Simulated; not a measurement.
# NbCo2: a scan of the volume

Aim, for NbCo2: follow energy and moments against volume.

Computed with an electronic-structure code (DFT PBE, scalar-relativistic, plane waves, PAW, unless a step's input says otherwise).

### Step 1. The structure to begin with

It takes space group Fd-3m (No. 227, cubic). Conventional cell: a = 6.774 Å, b = 6.774 Å, c = 6.774 Å, α = 90.00°, β = 90.00°, γ = 90.00°. Around Nb (site symmetry -43m) lie 12 Co at 2.81 Å and 4 Nb at 2.93 Å. Around Co (site symmetry -3m) lie 6 Co at 2.39 Å.

Structure file:

```xyz
6
Lattice="0.0000 3.3870 3.3870 3.3870 0.0000 3.3870 3.3870 3.3870 0.0000" Properties=species:S:1:pos:R:3 pbc="T T T"
Nb    3.3870    3.3870    3.3870
Nb    5.0805    5.0805    5.0805
Co    0.8468    0.8468    0.8468
Co    0.8468    2.5402    2.5402
Co    2.5402    2.5402    0.8468
Co    2.5402    0.8468    2.5402
```

The structure comes from the Crystallography Open Database; it is used as listed.

### Step 2. The base run, which the others are set against

Input file input.yaml:

```yaml
crystal:
  lattice:
    - [0.0, 3.387, 3.387]
    - [3.387, 0.0, 3.387]
    - [3.387, 3.387, 0.0]
  atoms:
    - { symbol: Nb, position: [0.5, 0.5, 0.5] }
    - { symbol: Nb, position: [0.75, 0.75, 0.75] }
    - { symbol: Co, position: [0.125, 0.125, 0.125], spin: 0.45 }
    - { symbol: Co, position: [0.625, 0.125, 0.125], spin: 0.45 }
    - { symbol: Co, position: [0.125, 0.125, 0.625], spin: 0.45 }
    - { symbol: Co, position: [0.125, 0.625, 0.125], spin: 0.45 }
basis:
  ecutwfc: 420
kpoints:
  mp_grid: { grid: [10, 10, 10] }
hamiltonian:
  xc: pbe
scf:
  occupations: { method: gaussian, width: 0.1 }
output:
  forces: true
  stress: true
  eigenvalues: true
  populations: true
magnetization:
  spin_polarized: true
```

It was run beforehand and gave: -4935.0215 eV/atom at zero smearing, pressure -4.31 GPa, largest force 0.000 eV/Å, no gap on the mesh, site moments Co +0.29 (×4) μB, in 13 SCF cycles and 11 s.

### Step 3. V/V0 = 0.8, start: ferromagnetic

Input file input.yaml:

```yaml
crystal:
  lattice:
    - [0.0, 3.1442122759, 3.1442122759]
    - [3.1442122759, 0.0, 3.1442122759]
    - [3.1442122759, 3.1442122759, 0.0]
  atoms:
    - { symbol: Nb, position: [0.5, 0.5, 0.5] }
    - { symbol: Nb, position: [0.75, 0.75, 0.75] }
    - { symbol: Co, position: [0.125, 0.125, 0.125], spin: 3.0 }
    - { symbol: Co, position: [0.625, 0.125, 0.125], spin: 3.0 }
    - { symbol: Co, position: [0.125, 0.125, 0.625], spin: 3.0 }
    - { symbol: Co, position: [0.125, 0.625, 0.125], spin: 3.0 }
basis:
  ecutwfc: 420
kpoints:
  mp_grid: { grid: [10, 10, 10] }
hamiltonian:
  xc: pbe
scf:
  occupations: { method: gaussian, width: 0.1 }
  lower_state_search: "off"
output:
  forces: true
  stress: true
  eigenvalues: true
  populations: true
magnetization:
  spin_polarized: true
```

The program printed (excerpt; [...] marks lines left out):

```text
Warning: RAYON_NUM_THREADS=2 ignored (pool sized by the plan → 2); use --threads N
[...]
Pseudopotentials: kind: paw
Pseudopotential: Nb, paw, valence charge 13, recommended cutoff 420 eV (normal), Nb.paw
Pseudopotential: Co, paw, valence charge 17, recommended cutoff 420 eV (normal), Co.paw
Functional definition: PBE
[...]
Crystal: 6 atoms, lattice volume = 62.168 Å³
Basis set: ecut = 420 eV, 1243 PW (Γ), exchange–correlation on 60×60×60 points (8 copies of the dense FFT grid, shifted against one another)
Bands: 64, of which v1, the nominal top of the filled ones, is band 47 counted from 1 (46 counted from 0)
Symmetry: 48 space group operations
Space group: Fd-3m (ITA 227), of the structure as read, at distance tolerance 4.0e-5 Å
Magnetic group: BNS 227.128 (UNI 1630), of the structure as read, at distance tolerance 4.0e-5 Å
k-points: 47 of 1000
[...]
WARN: the starting moments were not kept: the SCF closed with an absolute magnetisation of 4.5e-5 μB, where they sum to 12 μB in size (4 sites). That is at most 0.1 of that sum. Measured as dr2_m measures the in/out step, that magnetisation stands 3.1e-10 eV from none, at or under the [...]
--- Forces (eV/Å), atoms counted from 1 ---
  atom   1  Nb     0.00000000     0.00000000     0.00000000
  atom   2  Nb     0.00000000    -0.00000000    -0.00000000
  atom   3  Co     0.00000000    -0.00000000    -0.00000000
  atom   4  Co     0.00000000     0.00000000     0.00000000
  atom   5  Co     0.00000000    -0.00000000    -0.00000000
  atom   6  Co     0.00000000    -0.00000000     0.00000000
[...]
--- Stress (GPa, compression-positive) ---
       74.105265       0.000000       0.000000
        0.000000      74.105265      -0.000000
       -0.000000       0.000000      74.105265
  P = ⅓ Tr σ = 74.1053 GPa (741.053 kbar)
--- Band table (eV; the first three rows and the last of 94) ---
[...]
--- Löwdin populations: 6 sites ---
  site symbol       q [e]    m [muB]
     0     Nb     13.2198    -0.0000
     1     Nb     13.2198    -0.0000
     2     Co     16.6861     0.0000
     3     Co     16.6861     0.0000
     4     Co     16.6861     0.0000
     5     Co     16.6861     0.0000
  spilling = 0.008679 (of n_electrons = 94.000000)
```

Wall time 8.5 s (2 threads of an x86-64 CPU, shared host); peak memory 0.62 GiB.

This run gives -4934.5776 eV/atom at zero smearing, pressure 74.11 GPa and no gap on the mesh. The moments have vanished. The log warns that the starting moments were lost.

### Step 4. V/V0 = 0.86, start: ferromagnetic

input.yaml: that of step 3 with these lines changed.

```diff
@@ -2,5 +2,5 @@
   lattice:
-    - [0.0, 3.1442122759, 3.1442122759]
-    - [3.1442122759, 0.0, 3.1442122759]
-    - [3.1442122759, 3.1442122759, 0.0]
+    - [0.0, 3.2209304494, 3.2209304494]
+    - [3.2209304494, 0.0, 3.2209304494]
+    - [3.2209304494, 3.2209304494, 0.0]
   atoms:
```

The program printed (excerpt; [...] marks lines left out):

```text
Warning: RAYON_NUM_THREADS=2 ignored (pool sized by the plan → 2); use --threads N
[...]
[... 4 set-up lines as earlier in the session ...]
[...]
Crystal: 6 atoms, lattice volume = 66.830 Å³
Basis set: ecut = 420 eV, 1291 PW (Γ), exchange–correlation on 64×64×64 points (8 copies of the dense FFT grid, shifted against one another)
[...]
WARN: the starting moments were not kept: the SCF closed with an absolute magnetisation of 7.5e-6 μB, where they sum to 12 μB in size (4 sites). That is at most 0.1 of that sum. Measured as dr2_m measures the in/out step, that magnetisation stands 5.1e-12 eV from none, at or under the [...]
  atom   6  Co     0.00000000     0.00000000    -0.00000000
[...]
--- Stress (GPa, compression-positive) ---
       40.738427       0.000000       0.000000
        0.000000      40.738427       0.000000
       -0.000000      -0.000000      40.738427
  P = ⅓ Tr σ = 40.7384 GPa (407.384 kbar)
--- Band table (eV; the first three rows and the last of 94) ---
[...]
--- Löwdin populations: 6 sites ---
  site symbol       q [e]    m [muB]
     0     Nb     13.1924     0.0000
     1     Nb     13.1924     0.0000
     2     Co     16.6895    -0.0000
     3     Co     16.6895    -0.0000
     4     Co     16.6895    -0.0000
     5     Co     16.6895    -0.0000
  spilling = 0.009120 (of n_electrons = 94.000000)
```

Wall time 8.7 s (2 threads of an x86-64 CPU, shared host); peak memory 0.63 GiB.

Result: -4934.8510 eV/atom at zero smearing, pressure 40.74 GPa and no gap on the mesh. The moments have vanished. The log warns that the starting moments were lost.

### Step 5. V/V0 = 0.92, start: ferromagnetic

input.yaml: that of step 4 with these lines changed.

```diff
@@ -2,5 +2,5 @@
   lattice:
-    - [0.0, 3.2209304494, 3.2209304494]
-    - [3.2209304494, 0.0, 3.2209304494]
-    - [3.2209304494, 3.2209304494, 0.0]
+    - [0.0, 3.2941583544, 3.2941583544]
+    - [3.2941583544, 0.0, 3.2941583544]
+    - [3.2941583544, 3.2941583544, 0.0]
   atoms:
```

The program printed (excerpt; [...] marks lines left out):

```text
Warning: RAYON_NUM_THREADS=2 ignored (pool sized by the plan → 2); use --threads N
[...]
[... 4 set-up lines as earlier in the session ...]
[...]
Crystal: 6 atoms, lattice volume = 71.493 Å³
Basis set: ecut = 420 eV, 1411 PW (Γ), exchange–correlation on 64×64×64 points (8 copies of the dense FFT grid, shifted against one another)
[...]
WARN: the starting moments were not kept: the SCF closed with an absolute magnetisation of 2.3e-5 μB, where they sum to 12 μB in size (4 sites). That is at most 0.1 of that sum. Measured as dr2_m measures the in/out step, that magnetisation stands 2.7e-10 eV from none, at or under the [...]
  atom   6  Co     0.00000000    -0.00000000     0.00000000
[...]
--- Stress (GPa, compression-positive) ---
       16.933726       0.000000       0.000000
        0.000000      16.933726      -0.000000
       -0.000000       0.000000      16.933726
  P = ⅓ Tr σ = 16.9337 GPa (169.337 kbar)
--- Band table (eV; the first three rows and the last of 94) ---
[...]
--- Löwdin populations: 6 sites ---
  site symbol       q [e]    m [muB]
     0     Nb     13.1676     0.0000
     1     Nb     13.1676     0.0000
     2     Co     16.6926    -0.0000
     3     Co     16.6926    -0.0000
     4     Co     16.6926    -0.0000
     5     Co     16.6926    -0.0000
  spilling = 0.009516 (of n_electrons = 94.000000)
```

It took 11 s on 2 threads of an x86-64 CPU, shared host; peak memory 0.64 GiB.

Read-out: -4934.9871 eV/atom at zero smearing, pressure 16.93 GPa and no gap on the mesh. The moments have vanished. The log warns that the starting moments were lost.

### Step 6. V/V0 = 0.96, start: ferromagnetic

input.yaml: that of step 5 with these lines changed.

```diff
@@ -2,5 +2,5 @@
   lattice:
-    - [0.0, 3.2941583544, 3.2941583544]
-    - [3.2941583544, 0.0, 3.2941583544]
-    - [3.2941583544, 3.2941583544, 0.0]
+    - [0.0, 3.3412241183, 3.3412241183]
+    - [3.3412241183, 0.0, 3.3412241183]
+    - [3.3412241183, 3.3412241183, 0.0]
   atoms:
```

The program printed (excerpt; [...] marks lines left out):

```text
Warning: RAYON_NUM_THREADS=2 ignored (pool sized by the plan → 2); use --threads N
[...]
[... 4 set-up lines as earlier in the session ...]
[...]
Crystal: 6 atoms, lattice volume = 74.601 Å³
Basis set: ecut = 420 eV, 1459 PW (Γ), exchange–correlation on 64×64×64 points (8 copies of the dense FFT grid, shifted against one another)
[...]
WARN: the starting moments were not kept: the SCF closed with an absolute magnetisation of 4.6e-5 μB, where they sum to 12 μB in size (4 sites). That is at most 0.1 of that sum. Measured as dr2_m measures the in/out step, that magnetisation stands 9.9e-10 eV from none, at or under the [...]
  atom   6  Co     0.00000000    -0.00000000    -0.00000000
[...]
--- Stress (GPa, compression-positive) ---
        4.947064       0.000000       0.000000
        0.000000       4.947064       0.000000
        0.000000       0.000000       4.947064
  P = ⅓ Tr σ = 4.9471 GPa (49.471 kbar)
--- Band table (eV; the first three rows and the last of 94) ---
[...]
--- Löwdin populations: 6 sites ---
  site symbol       q [e]    m [muB]
     0     Nb     13.1524    -0.0000
     1     Nb     13.1524    -0.0000
     2     Co     16.6944    -0.0000
     3     Co     16.6944    -0.0000
     4     Co     16.6944    -0.0000
     5     Co     16.6944    -0.0000
  spilling = 0.009759 (of n_electrons = 94.000000)
```

Wall time 14 s (2 threads of an x86-64 CPU, shared host); peak memory 0.64 GiB.

Read-out: -4935.0213 eV/atom at zero smearing, pressure 4.95 GPa and no gap on the mesh. The moments have vanished. The log warns that the starting moments were lost.

(Continued in part 2 of 3.)
